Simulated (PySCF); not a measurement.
# CSe (SMILES [C][Se]) at M06-L/cc-pVTZ

Aim: the energy change on altering one bond length of CSe at M06-L/cc-pVTZ, from 2 runs. Input form: a Python script.

The results are computed with PySCF 2.14.0.

4 further runs of the same task are left out: 4 set aside as unsound or not needed. Runs told in other sessions of the task aren't counted.

### 1 The structure to begin with

The species is CSe (2 atoms), meant as a singlet with charge 0. As SMILES, `[C][Se]`. Geometry: a GFN2-xTB relaxation, a rough one for these elements and not checked as a minimum.

Bond lengths: C1–Se2 1.654 Å.

### 2 A single-point energy at M06-L/cc-pVTZ

File run.py:

```python
from pyscf import gto, dft

mol = gto.M(
    atom=[
    ('C', (0.000000, 0.000000, 0.000000)),
    ('Se', (0.000000, 0.000000, 1.654260)),
],
    max_memory=1860,
    charge=0,
    basis='cc-pvtz',
    verbose=4,
)

mf = dft.RKS(mol)
mf.xc = 'm06-l'
mf.conv_tol = 1e-10
mf.grids.level = 5
mf.kernel()
if not mf.converged:
    mf = mf.newton().run(mf.mo_coeff, mf.mo_occ)

etot = mf.e_tot
print('E(%s) = %.9f' % ('M06-L', etot))
```

Launch:

```
$ OMP_NUM_THREADS=1 python run.py
```

The log of the run:

```text
<dir> SyntaxWarning: invalid escape sequence '\W'
  S = {(paw_set(r)[0], bool(re.search(r"spin_orbit\W+true|paw_fr", str((r.get("files") or {}).get("input") or "")) or re.search("(?i)spin.orbit\W+(value\W+)?(true|yes)|value\W+spin-orbit", json.dumps(r.get("inputs"), default=str)))) for r in records}

PySCF version 2.14.0

[INPUT] num. atoms = 2
[INPUT] num. electrons = 40
[INPUT] charge = 0
[INPUT] spin (= nelec alpha-beta = 2S) = 0
[INPUT] symmetry False subgroup None
[INPUT] Mole.unit = angstrom
[INPUT] Symbol           X                Y                Z      unit          X                Y                Z       unit  Magmom
[INPUT]  1 C      0.000000000000   0.000000000000   0.000000000000 AA    0.000000000000   0.000000000000   0.000000000000 Bohr   0.0
[INPUT]  2 Se     0.000000000000   0.000000000000   1.654260000000 AA    0.000000000000   0.000000000000   3.126098338823 Bohr   0.0

nuclear repulsion = 65.2570642025316
number of shells = 19
number of NR pGTOs = 153
number of NR cGTOs = 73
basis = cc-pvtz
ecp = {}

******** <class 'pyscf.dft.rks.RKS'> ********
method = RKS
initial guess = minao
damping factor = 0
level_shift factor = 0
DIIS = <class 'pyscf.scf.diis.CDIIS'>
diis_start_cycle = 1
diis_space = 8
diis_damp = 0
SCF conv_tol = 1e-10
SCF conv_tol_grad = None
SCF max_cycles = 50
direct_scf = True
direct_scf_tol = 1e-13
XC library pyscf.dft.libxc version 7.0.0
    S. Lehtola, C. Steigemann, M. J.T. Oliveira, and M. A.L. Marques.,  SoftwareX 7, 1–5 (2018)
XC functionals = m06-l
    Y. Zhao and D. G. Truhlar.,  Theor. Chem. Acc. 120, 215 (2008)
radial grids:
    Treutler-Ahlrichs [JCP 102, 346 (1995); DOI:10.1063/1.469408] (M4) radial grids

becke partition: Becke, JCP 88, 2547 (1988); DOI:10.1063/1.454033
pruning grids: <function nwchem_prune>
grids dens level: 5
symmetrized grids: False
atomic radii adjust function: <function treutler_atomic_radii_adjust>
small_rho_cutoff = 0
Set gradient conv threshold to 1e-05
Initial guess from minao.
tot grids = 87720
init E= -2438.81487116134
  HOMO = -0.290619650933079  LUMO = -0.124145501240547  gap/eV = 4.52999
cycle= 1 E= -2439.4890934868  delta_E= -0.674  |g|= 0.387  |ddm|= 1.62
  HOMO = -0.184464844068016  LUMO = -0.0582282187173271  gap/eV = 3.43507
cycle= 2 E= -2439.15785351536  delta_E= 0.331  |g|= 1.02  |ddm|= 0.915
  HOMO = -0.263923108712806  LUMO = -0.113552950962931  gap/eV = 4.09178
cycle= 3 E= -2439.52130517817  delta_E= -0.363  |g|= 0.138  |ddm|= 0.804
  HOMO = -0.258295154074994  LUMO = -0.109950355054049  gap/eV = 4.03667
cycle= 4 E= -2439.52716645759  delta_E= -0.00586  |g|= 0.0192  |ddm|= 0.0925
  HOMO = -0.260854137260721  LUMO = -0.112105953402103  gap/eV = 4.04764
cycle= 5 E= -2439.52719166006  delta_E= -2.52e-05  |g|= 0.00873  |ddm|= 0.0274
  HOMO = -0.259627517413878  LUMO = -0.111280814812291  gap/eV = 4.03672
cycle= 6 E= -2439.52721556754  delta_E= -2.39e-05  |g|= 0.000724  |ddm|= 0.00669
  HOMO = -0.259763818622483  LUMO = -0.111402979565558  gap/eV = 4.03710
cycle= 7 E= -2439.52721571398  delta_E= -1.46e-07  |g|= 0.000176  |ddm|= 0.00153
  HOMO = -0.259791460844318  LUMO = -0.111426550154869  gap/eV = 4.03721
cycle= 8 E= -2439.52721572309  delta_E= -9.11e-09  |g|= 4.36e-05  |ddm|= 0.000342
  HOMO = -0.259792220572298  LUMO = -0.111425579140924  gap/eV = 4.03726
cycle= 9 E= -2439.52721572362  delta_E= -5.31e-10  |g|= 5e-06  |ddm|= 6.3e-05
  HOMO = -0.25979392902506  LUMO = -0.111427063974696  gap/eV = 4.03727
cycle= 10 E= -2439.52721572363  delta_E= -1.09e-11  |g|= 4.45e-07  |ddm|= 3.71e-05
  HOMO = -0.259793861934161  LUMO = -0.111427024898276  gap/eV = 4.03727
Extra cycle  E= -2439.52721572363  delta_E= 3.18e-12  |g|= 1.59e-06  |ddm|= 3.4e-06
converged SCF energy = -2439.52721572363
E(M06-L) = -2439.527215724
```

It took 11 s on 1 thread of Arm Neoverse V1, shared host; peak memory 0.37 GiB.

### 3 The distorted shape at the same level

File run.py:

```python
from pyscf import gto, dft

molecule = gto.M(
    atom='''
C      0.000000     0.000000    -0.248140
Se     0.000000     0.000000     1.654260
''',
    basis='cc-pvtz',
    verbose=4,
    spin=0,
    charge=0,
    max_memory=1860,
)

mf = dft.RKS(molecule)
mf.xc = 'm06-l'
mf.grids.level = 5
mf.conv_tol = 1e-10
mf.kernel()
if not mf.converged:
    mf = mf.newton().run(mf.mo_coeff, mf.mo_occ)

energy = mf.e_tot
print(f'total energy: {energy:.8f} hartree')
```

Launch:

```
$ OMP_NUM_THREADS=1 python run.py
```

The log of the run:

```text
<dir> SyntaxWarning: invalid escape sequence '\W'
  S = {(paw_set(r)[0], bool(re.search(r"spin_orbit\W+true|paw_fr", str((r.get("files") or {}).get("input") or "")) or re.search("(?i)spin.orbit\W+(value\W+)?(true|yes)|value\W+spin-orbit", json.dumps(r.get("inputs"), default=str)))) for r in records}

PySCF version 2.14.0

[INPUT] num. atoms = 2
[INPUT] num. electrons = 40
[INPUT] charge = 0
[INPUT] spin (= nelec alpha-beta = 2S) = 0
[INPUT] symmetry False subgroup None
[INPUT] Mole.unit = angstrom
[INPUT] Symbol           X                Y                Z      unit          X                Y                Z       unit  Magmom
[INPUT]  1 C      0.000000000000   0.000000000000  -0.248140000000 AA    0.000000000000   0.000000000000  -0.468916640550 Bohr   0.0
[INPUT]  2 Se     0.000000000000   0.000000000000   1.654260000000 AA    0.000000000000   0.000000000000   3.126098338823 Bohr   0.0

nuclear repulsion = 56.7452433913373
number of shells = 19
number of NR pGTOs = 153
number of NR cGTOs = 73
basis = cc-pvtz
ecp = {}

******** <class 'pyscf.dft.rks.RKS'> ********
method = RKS
initial guess = minao
damping factor = 0
level_shift factor = 0
DIIS = <class 'pyscf.scf.diis.CDIIS'>
diis_start_cycle = 1
diis_space = 8
diis_damp = 0
SCF conv_tol = 1e-10
SCF conv_tol_grad = None
SCF max_cycles = 50
direct_scf = True
direct_scf_tol = 1e-13
XC library pyscf.dft.libxc version 7.0.0
    S. Lehtola, C. Steigemann, M. J.T. Oliveira, and M. A.L. Marques.,  SoftwareX 7, 1–5 (2018)
XC functionals = m06-l
    Y. Zhao and D. G. Truhlar.,  Theor. Chem. Acc. 120, 215 (2008)
radial grids:
    Treutler-Ahlrichs [JCP 102, 346 (1995); DOI:10.1063/1.469408] (M4) radial grids

becke partition: Becke, JCP 88, 2547 (1988); DOI:10.1063/1.454033
pruning grids: <function nwchem_prune>
grids dens level: 5
symmetrized grids: False
atomic radii adjust function: <function treutler_atomic_radii_adjust>
small_rho_cutoff = 0
Set gradient conv threshold to 1e-05
Initial guess from minao.
tot grids = 87720
init E= -2438.57440398514
  HOMO = -0.273459921150684  LUMO = -0.133953601271756  gap/eV = 3.79616
cycle= 1 E= -2439.49209986247  delta_E= -0.918  |g|= 0.216  |ddm|= 1.38
  HOMO = -0.284433296886331  LUMO = -0.160454988423078  gap/eV = 3.37362
cycle= 2 E= -2439.34345735074  delta_E= 0.149  |g|= 0.73  |ddm|= 0.493
  HOMO = -0.275000583211051  LUMO = -0.139713270483945  gap/eV = 3.68136
cycle= 3 E= -2439.48078642797  delta_E= -0.137  |g|= 0.26  |ddm|= 0.523
  HOMO = -0.276947874580498  LUMO = -0.142523572629502  gap/eV = 3.65787
cycle= 4 E= -2439.49934306577  delta_E= -0.0186  |g|= 0.0407  |ddm|= 0.169
  HOMO = -0.278152846639965  LUMO = -0.14306599382675  gap/eV = 3.67590
cycle= 5 E= -2439.49981677796  delta_E= -0.000474  |g|= 0.00454  |ddm|= 0.0229
  HOMO = -0.278095778502694  LUMO = -0.142722619982598  gap/eV = 3.68369
cycle= 6 E= -2439.49982315816  delta_E= -6.38e-06  |g|= 0.00123  |ddm|= 0.00471
  HOMO = -0.278052489910588  LUMO = -0.142733997183521  gap/eV = 3.68220
cycle= 7 E= -2439.49982354098  delta_E= -3.83e-07  |g|= 0.000497  |ddm|= 0.0015
  HOMO = -0.27809173133601  LUMO = -0.142778892550672  gap/eV = 3.68205
cycle= 8 E= -2439.49982362081  delta_E= -7.98e-08  |g|= 6.44e-05  |ddm|= 0.000635
  HOMO = -0.278082473433723  LUMO = -0.14277085443311  gap/eV = 3.68202
cycle= 9 E= -2439.49982362202  delta_E= -1.22e-09  |g|= 7.21e-06  |ddm|= 0.000193
  HOMO = -0.278080908239684  LUMO = -0.14276929840873  gap/eV = 3.68202
cycle= 10 E= -2439.49982362204  delta_E= -1.27e-11  |g|= 2.84e-06  |ddm|= 2.55e-05
  HOMO = -0.278081214146388  LUMO = -0.142769123497772  gap/eV = 3.68203
Extra cycle  E= -2439.49982362195  delta_E= 8.55e-11  |g|= 1.66e-05  |ddm|= 1.19e-05
converged SCF energy = -2439.49982362195
total energy: -2439.49982362 hartree
```

It took 11 s on 1 thread of Arm Neoverse V1, shared host; peak memory 0.37 GiB.

### 4 Summary of results

Level: M06-L/cc-pVTZ.

```
                                                          quantity           value
                                         first shape: total energy  -2439.52722 Eh
                                        first shape: dipole moment          2.45 D
                                          first shape: HOMO energy        -7.07 eV
                                          first shape: LUMO energy        -3.03 eV
                                        first shape: HOMO–LUMO gap         4.04 eV
                                     distorted shape: total energy  -2439.49982 Eh
                                    distorted shape: dipole moment          1.57 D
                                      distorted shape: HOMO energy        -7.57 eV
                                      distorted shape: LUMO energy        -3.88 eV
                                    distorted shape: HOMO–LUMO gap         3.68 eV
energy change with the C1–Se2 bond stretched from 1.654 to 1.902 Å        0.745 eV
```

**Reading.** With the C1–Se2 bond stretched from 1.654 to 1.902 Å the energy rises by 0.75 eV (71.9 kJ/mol). The first shape isn't relaxed at this level, so the change isn't measured from a minimum.
